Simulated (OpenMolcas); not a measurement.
# Pr³⁺ among point charges: CASSCF levels and susceptibility

Aim: the splitting of the states of Pr³⁺ in the field of 7 point charges, its lowest levels with spin-orbit coupling and its magnetic susceptibility.

Method: state-averaged CASSCF, spin-orbit coupling by RASSI with atomic mean-field integrals. Code: OpenMolcas 26.06.

### 1 Starting point

| Quantity | Value |
| --- | --- |
| Species | Pr³⁺ (praseodymium, Z = 59, 56 electrons) |
| Basis | ANO-RCC-VTZP [8s7p5d3f2g1h], 104 functions |
| Scalar Hamiltonian | DKH2, point nucleus |
| Inactive shells | 1s 2s 2p 3s 3p 3d 4s 4p 4d 5s 5p |
| Active space | 2 electrons in 7 orbitals (4f) |
| Some configurations of this space | 4f2 |
| Orbitals | optimised for the highest spin of each parity, averaged over all roots |

Outer shells as boxes (Hund's rule):

4f2
```
4f [↑ ][↑ ][  ][  ][  ][  ][  ]
```

The ion sits among 7 point charges of -0.75 e arranged as a pentagonal bipyramid (D5h), 2.3 Å from the ion, with the axial distance 2.507 Å.

The work runs as a chain of OpenMolcas steps in one folder; each step below is one input file. Labels, J, g values, rates, χT and fits are worked out afterwards by a script from the matrices that RASSI stores.

### 2 GATEWAY and SEWARD: basis and integrals

The input, a.inp:

```
&GATEWAY
Coord
1

Pr 0.0 0.0 0.0
Basis=ANO-RCC-VTZP
Group=NoSym
NoMove
AngMom=0.0 0.0 0.0
AMFI
XField
7 Angstrom 0
2.300000 0.000000 0.000000 -0.750000
0.710739 2.187430 0.000000 -0.750000
-1.860739 1.351906 0.000000 -0.750000
-1.860739 -1.351906 0.000000 -0.750000
0.710739 -2.187430 0.000000 -0.750000
0.000000 0.000000 2.507000 -0.750000
0.000000 0.000000 -2.507000 -0.750000
&SEWARD
```

What it wrote:

```text
Basis set label: PR.ANO-RCC...8S7P5D3F2G1H.

      Electronic valence basis set:
      ------------------
      Associated Effective Charge  59.000000 au
      Associated Actual Charge     59.000000 au
      Nuclear Model: Point charge

      Shell  nPrim  nBasis  Cartesian Spherical Contaminant
         s      25       8        X
         p      22       7        X
         d      15       5                 X
         f      11       3                 X
         g       4       2                 X
         h       2       1                 X
                  Relativistic Douglas-Kroll-Hess integrals:
                    - DKH order of Hamiltonian: 2
                    - DKH order of Properties : 0
                  Atomic mean-field integrals
```

### 3 Reference wave functions, triplets, 21 roots

The input, a.inp:

```
&RASSCF
FileOrb=start.orb
Symmetry=1
Spin=3
nActEl=2 0 0
Inactive=27
Ras2=7
CIRoot=21 21 1
SDav=21
CIMx=300
Iter=120 100
PrWF=0.3
OrbListing=Nothing
MaxOrb=0
>>> COPY $Project.JobIph JOB001
```

start.orb holds the contracted functions of the basis, ordered by shell, or the orbitals of the step before.

What it wrote, cut to the lines that bear on the results:

```text
[...]
      Number of active orbitals                  7
[...]
      Spin quantum number                      1.0
[...]
      Active orbitals                            7
[...]
      Number of CSFs                            21
      Number of root(s) required                21
[...]
      Convergence after  9 iterations
[...]
      Natural orbitals and occupation numbers for root  1
      sym 1:   0.017849  -0.000000   0.617071   0.017849   0.617071   0.365080   0.365080
      Natural orbitals and occupation numbers for root  2
      sym 1:   0.020593  -0.000000   0.020593   0.372092   0.607316   0.607316   0.372092
      Natural orbitals and occupation numbers for root  3
      sym 1:  -0.000000   0.607316   0.372092   0.020593   0.607316   0.020593   0.372092
::    RASSCF root number  1 Total energy:  -9232.02761241
::    RASSCF root number  2 Total energy:  -9232.02732833
::    RASSCF root number  3 Total energy:  -9232.02732833
[...]
::    RASSCF root number 18 Total energy:  -9231.99791659
::    RASSCF root number 19 Total energy:  -9231.89995089
::    RASSCF root number 20 Total energy:  -9231.89995089
::    RASSCF root number 21 Total energy:  -9231.89589455
```

### 4 CASSCF: singlets, 28 roots

The input, a.inp:

```
&RASSCF
FileOrb=start.orb
Symmetry=1
Spin=1
nActEl=2 0 0
Inactive=27
Ras2=7
CIRoot=28 28 1
SDav=28
CIMx=300
Iter=120 100
PrWF=0.3
OrbListing=Nothing
MaxOrb=0
CIOnly
>>> COPY $Project.JobIph JOB002
```

What it wrote, cut to the lines that bear on the results:

```text
[...]
      Number of active orbitals                  7
[...]
      Spin quantum number                      0.0
[...]
      Active orbitals                            7
[...]
      Number of CSFs                            28
      Number of root(s) required                28
[...]
      Natural orbitals and occupation numbers for root  1
      sym 1:   0.014630   0.640656   0.014630   0.485707   0.640656   0.101860   0.101860
      Natural orbitals and occupation numbers for root  2
      sym 1:   0.069342   0.398366   0.532292   0.069342   0.398366   0.000000   0.532292
      Natural orbitals and occupation numbers for root  3
      sym 1:   0.398366   0.069342  -0.000000   0.532292   0.398366   0.532292   0.069342
::    RASSCF root number  1 Total energy:  -9231.99586037
::    RASSCF root number  2 Total energy:  -9231.99545814
::    RASSCF root number  3 Total energy:  -9231.99545814
[...]
::    RASSCF root number 25 Total energy:  -9231.90781247
::    RASSCF root number 26 Total energy:  -9231.90406986
::    RASSCF root number 27 Total energy:  -9231.90406986
::    RASSCF root number 28 Total energy:  -9231.74233370
```

CIOnly: the orbitals of an earlier block are kept, and only the CI is solved.

### 5 State interaction with spin-orbit coupling

The input, a.inp:

```
&RASSI
NrOfJobIphs=2 21 27
1 2 3 4 5 6 7 8 9 10 11 12 13 14 15 16 17 18 19 20 21
1 2 3 4 5 6 7 8 9 10 11 12 13 14 15 16 17 18 19 20 21 22 23 24 25 26 27
IphNames
JOB001
JOB002
EJob
SpinOrbit
DIPRint=1.0
SOCoupling=1000.0
Subsets=2
Property=9
'ANGMOM' 1 'ANGMOM' 2 'ANGMOM' 3 'MLTPL  1' 1 'MLTPL  1' 2 'MLTPL  1' 3
'AMFI' 1 'AMFI' 2 'AMFI' 3
SOProperty=3
'ANGMOM' 1 'ANGMOM' 2 'ANGMOM' 3
```

What it wrote, cut to the lines that bear on the results:

```text
SPIN-FREE ENERGIES:
  (Shifted by EMIN (a.u.) =      -9232.0276124130)
 SF State       Relative EMIN(au)   Rel lowest level(eV)    D:o, cm**(-1)      L_eff
     1             0.0000000000        0.0000000000              0.0000         5.0
     2             0.0002840864        0.0077303855             62.3498         5.0
     3             0.0002840864        0.0077303855             62.3498         5.0
     4             0.0010734225        0.0292093133            235.5890         5.0
     5             0.0010734225        0.0292093133            235.5890         5.0
     6             0.0022028838        0.0599435211            483.4771         5.0
     7             0.0022028838        0.0599435211            483.4771         5.0
     8             0.0033097926        0.0900640437            726.4155         5.0
     9             0.0033097926        0.0900640437            726.4155         5.0
    10             0.0033223109        0.0904046864            729.1630         5.0
[...]
Eigenvalues of complex Hamiltonian:
   -----------------------------------
  (Shifted by EMIN (a.u.) =      -9232.0276124130)
 SO State       Relative EMIN(au)   Rel lowest level(eV)    D:o, cm**(-1)     J-value
     1            -0.0120676565        0.0000000000              0.0000         4.0
     2            -0.0117028335        0.0099273392             80.0694         3.9
     3            -0.0117028335        0.0099273391             80.0694         3.9
     4            -0.0107094395        0.0369589661            298.0942         3.5
     5            -0.0107094395        0.0369589660            298.0942         3.5
     6            -0.0094357165        0.0716187353            577.6441         2.9
     7            -0.0094357165        0.0716187357            577.6441         2.9
     8            -0.0090057570        0.0833185298            672.0093         1.6
     9            -0.0090057570        0.0833185298            672.0093         1.6
    10            -0.0015724076        0.2855902723           2303.4409         5.0
    11            -0.0013438410        0.2918098844           2353.6054         4.9
[...]
```

These steps took 19 s in all on 1 thread, shared host.

States without spin-orbit coupling:

```
  state  degeneracy  E (cm-1)  free-ion L (%)
triplet           1         0         H (100)
triplet           2        62         H (100)
triplet           2       236         H (100)
triplet           2       483         H (100)
triplet           2       726         H (100)
triplet           2       729         H (100)
triplet           2      6261         F (100)
triplet           1      6374         F (100)
triplet           2      6445         F (100)
triplet           2      6517         F (100)
singlet           1      6969         G (100)
singlet           2      7057         G (100)
singlet           2      7251         G (100)
singlet           2      7269         G (100)
singlet           2      7389         G (100)
singlet           2     21293         D (100)
singlet           2     21463         D (100)
singlet           1     21927         D (100)
singlet           1     25522         I (100)
singlet           2     25525         I (100)
singlet           2     25549         I (100)
singlet           2     25636         I (100)
singlet           2     25854         I (100)
singlet           1     26292         I (100)
```

With spin-orbit coupling:

```json
{"E (cm-1)": "0.0", "Degeneracy": "1", "2S+1": "3", "J": "4.00", "abs mJ (%)": "0 (100)", "g": ""}
{"E (cm-1)": "80.1", "Degeneracy": "2", "2S+1": "3", "J": "4.00", "abs mJ (%)": "1 (100)", "g": "0.00 0.00 1.72"}
{"E (cm-1)": "298.1", "Degeneracy": "2", "2S+1": "3", "J": "4.00", "abs mJ (%)": "2 (100)", "g": "0.00 0.00 3.40"}
{"E (cm-1)": "577.6", "Degeneracy": "2", "2S+1": "3", "J": "4.00", "abs mJ (%)": "3 (100)", "g": "0.00 0.00 4.99"}
{"E (cm-1)": "672.0", "Degeneracy": "2", "2S+1": "3", "J": "4.00", "abs mJ (%)": "4 (100)", "g": "0.00 0.00 6.46"}
{"E (cm-1)": "2303", "Degeneracy": "1", "2S+1": "3", "J": "5.00", "abs mJ (%)": "0 (100)", "g": ""}
{"E (cm-1)": "2354", "Degeneracy": "2", "2S+1": "3", "J": "5.00", "abs mJ (%)": "1 (100)", "g": "0.00 0.00 2.04"}
{"E (cm-1)": "2496", "Degeneracy": "2", "2S+1": "3", "J": "4.99", "abs mJ (%)": "2 (100)", "g": "0.00 0.00 4.09"}
{"E (cm-1)": "2697", "Degeneracy": "2", "2S+1": "3", "J": "5.00", "abs mJ (%)": "3 (100)", "g": "0.00 0.00 6.18"}
{"E (cm-1)": "2890", "Degeneracy": "2", "2S+1": "3", "J": "5.00", "abs mJ (%)": "4 (100)", "g": "0.00 0.00 8.34"}
{"E (cm-1)": "2971", "Degeneracy": "2", "2S+1": "3", "J": "5.00", "abs mJ (%)": "5 (100)", "g": "0.00 0.00 10.33"}
{"E (cm-1)": "4671", "Degeneracy": "1", "2S+1": "3", "J": "6.00", "abs mJ (%)": "0 (100)", "g": ""}
{"E (cm-1)": "4713", "Degeneracy": "2", "2S+1": "3", "J": "5.99", "abs mJ (%)": "1 (100)", "g": "0.00 0.00 2.25"}
{"E (cm-1)": "4831", "Degeneracy": "2", "2S+1": "3", "J": "5.99", "abs mJ (%)": "2 (100)", "g": "0.00 0.00 4.53"}
{"E (cm-1)": "5007", "Degeneracy": "2", "2S+1": "3", "J": "5.99", "abs mJ (%)": "3 (100)", "g": "0.00 0.00 6.85"}
{"E (cm-1)": "5209", "Degeneracy": "2", "2S+1": "3", "J": "5.99", "abs mJ (%)": "4 (100)", "g": "0.00 0.00 9.24"}
{"E (cm-1)": "5377", "Degeneracy": "2", "2S+1": "3", "J": "6.00", "abs mJ (%)": "5 (100)", "g": "0.00 0.00 11.67"}
{"E (cm-1)": "5381", "Degeneracy": "2", "2S+1": "3", "J": "6.00", "abs mJ (%)": "6 (100)", "g": "0.00 0.00 14.00"}
{"E (cm-1)": "7099", "Degeneracy": "2", "2S+1": "3", "J": "2.02", "abs mJ (%)": "2 (100)", "g": "0.00 0.00 2.55"}
{"E (cm-1)": "7199", "Degeneracy": "1", "2S+1": "3", "J": "2.00", "abs mJ (%)": "0 (100)", "g": ""}
{"E (cm-1)": "7243", "Degeneracy": "2", "2S+1": "3", "J": "2.01", "abs mJ (%)": "1 (100)", "g": "0.00 0.00 1.45"}
{"E (cm-1)": "8511", "Degeneracy": "1", "2S+1": "1", "J": "4.00", "abs mJ (%)": "0 (100)", "g": ""}
{"E (cm-1)": "8519", "Degeneracy": "2", "2S+1": "3", "J": "3.19", "abs mJ (%)": "3 (100)", "g": "0.00 0.00 6.08"}
{"E (cm-1)": "8558", "Degeneracy": "2", "2S+1": "3", "J": "3.93", "abs mJ (%)": "1 (100)", "g": "0.00 0.00 2.65"}
```

The table of states holds 24 of 28 computed; the rest, higher up, is left out. Principal g values are given for doublets only; a zero marks a field direction without first-order Zeeman splitting.

Powder χT (cm³ K/mol): 0.06 at 2 K, 0.14 at 5 K, 0.28 at 10 K, 0.55 at 20 K, 1.09 at 50 K, 1.36 at 100 K, 1.45 at 150 K, 1.51 at 200 K, 1.54 at 250 K, 1.57 at 300 K.

Stevens parameters of the J = 4 multiplet, 672 cm⁻¹ wide (cm⁻¹): B20 = 1.379e+01, B40 = -8.793e-02, B60 = -3.958e-04.

Orbitals of the lowest block (energies include the constant potential of the surroundings):

```
shell     space  energy (hartree)  mean occupation  ⟨r²⟩ (bohr²)
   1s  inactive        -1548.9342            2.000      0.000755
   2s  inactive         -253.3338            2.000        0.0124
   2p  inactive         -226.8112            6.000       0.00995
   3s  inactive          -56.3888            2.000        0.0840
   3p  inactive          -47.7518            6.000        0.0840
   3d  inactive          -35.4516           10.000        0.0717
   4s  inactive          -11.9262            2.000         0.435
   4p  inactive           -8.9848            6.000         0.490
   4d  inactive           -4.6140           10.000         0.607
   4f      RAS2                              2.000          1.21
   5s  inactive           -1.6084            2.000          2.49
   5p  inactive           -0.7657            6.000          3.22
```

### 6 What came out

```
                                            quantity                                value
                                              method                               CASSCF
                              spin-free ground state  triplet, 1-fold in its orbital part
first state of the same spin within the active space                 triplet at 62.3 cm⁻¹
                                        lowest level                               1-fold
                                          next level                            80.1 cm⁻¹
                                         χT at 300 K                       1.57 cm³ K/mol
                           effective moment at 300 K                              3.54 μB
```

In words: The spin-free ground state (triplet) comes to 100 % from free-ion H terms and keeps the highest spin of the shell. The singlets rest on orbitals optimised for another spin in at least one step, which raises them against the optimised states. Not all states of the active space went into the spin-orbit step. This is an electrostatic model: the charges have no orbitals.
